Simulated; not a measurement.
# Au2S: one candidate structure

Where does Au2S go from the start given, rutile type (P4_2/mnm, No. 136)?

Method: DFT PBE, scalar-relativistic, plane waves, PAW.

2 further runs of the same task are left out: 1 that didn't finish, 1 set aside as unsound or not needed.

**1. The starting structure**

Symmetry: P4_2/mnm, No. 136, tetragonal system. Conventional cell: a = 5.875 Å, b = 5.875 Å, c = 3.784 Å, α = 90.00°, β = 90.00°, γ = 90.00°. S (site symmetry mmm) is surrounded by 6 Au at 2.49 to 2.54 Å. Around Au (site symmetry m2m) lie 3 S at 2.49 to 2.54 Å.

Structure file:

```
CELL_PARAMETERS angstrom
5.87496 0.00000 0.00000
0.00000 5.87496 0.00000
0.00000 0.00000 3.78407
ATOMIC_POSITIONS crystal
S 0.00000 0.00000 0.00000
S 0.50000 0.50000 0.50000
Au 0.30600 0.30600 0.00000
Au 0.19400 0.80600 0.50000
Au 0.69400 0.69400 0.00000
Au 0.80600 0.19400 0.50000
```

This is candidate A: rutile type (P4_2/mnm, No. 136).

**2. Probe: one point at the start (candidate A)**

The input, input.yaml:

```yaml
crystal:
  lattice:
    - [5.8749609235, 0.0, 0.0]
    - [0.0, 5.8749609235, 0.0]
    - [0.0, 0.0, 3.7840682135]
  atoms:
    - { symbol: S, position: [0.0, 0.0, 0.0] }
    - { symbol: S, position: [0.5, 0.5, 0.5] }
    - { symbol: Au, position: [0.306, 0.306, 0.0] }
    - { symbol: Au, position: [0.194, 0.806, 0.5] }
    - { symbol: Au, position: [0.694, 0.694, 0.0] }
    - { symbol: Au, position: [0.806, 0.194, 0.5] }
basis:
  ecutwfc: 420
kpoints:
  mp_grid: { grid: [4, 4, 6] }
hamiltonian:
  xc: pbe
scf:
  occupations: { method: gaussian, width: 0.1 }
  lower_state_search: "off"
output:
  forces: true
  stress: true
  eigenvalues: true
```

Run with:

```bash
> dft run input.yaml --threads 1 --pin off --max-ram 2560MiB --backend cpu --events-out ev --progress --plain --runs-dir out
```

Output, shortened:

```text
[...]
SCF converged after 6 iterations
Free energy (F): -54399.047876 eV
[...]
E sigma→0 (E₀):  -54399.045199 eV
Entropy (-TS):   -0.005354 eV (-0.892 meV/atom)
Fermi energy:    12.012628 eV
[...]
--- Forces (eV/Å), atoms counted from 1 ---
  atom   1  S      0.00000000    -0.00000000     0.00000000
  atom   2  S     -0.00000000    -0.00000000    -0.00000000
  atom   3  Au    -0.57146292    -0.57146292     0.00000000
  atom   4  Au     0.57146292    -0.57146292     0.00000000
  atom   5  Au     0.57146292     0.57146292    -0.00000000
  atom   6  Au    -0.57146292     0.57146292    -0.00000000
[...]
--- Stress (GPa, compression-positive) ---
        0.810490      -0.000000      -0.000000
       -0.000000       0.810490       0.000000
       -0.000000       0.000000       4.646837
  P = ⅓ Tr σ = 2.0893 GPa (20.893 kbar)
--- Band table (eV; the first three rows and the last of 24) ---
[...]
```

Wall time 6 s (1 thread of Arm Neoverse V2, shared host); peak memory 0.41 GiB.

The probe gives pressure 2.1 GPa, largest force 0.81 eV/Å, gap on this mesh none (metal). With stress or forces this large, a rough relaxation on a coarse mesh goes ahead of the careful one.

(Part 1 of 4 ends here.)
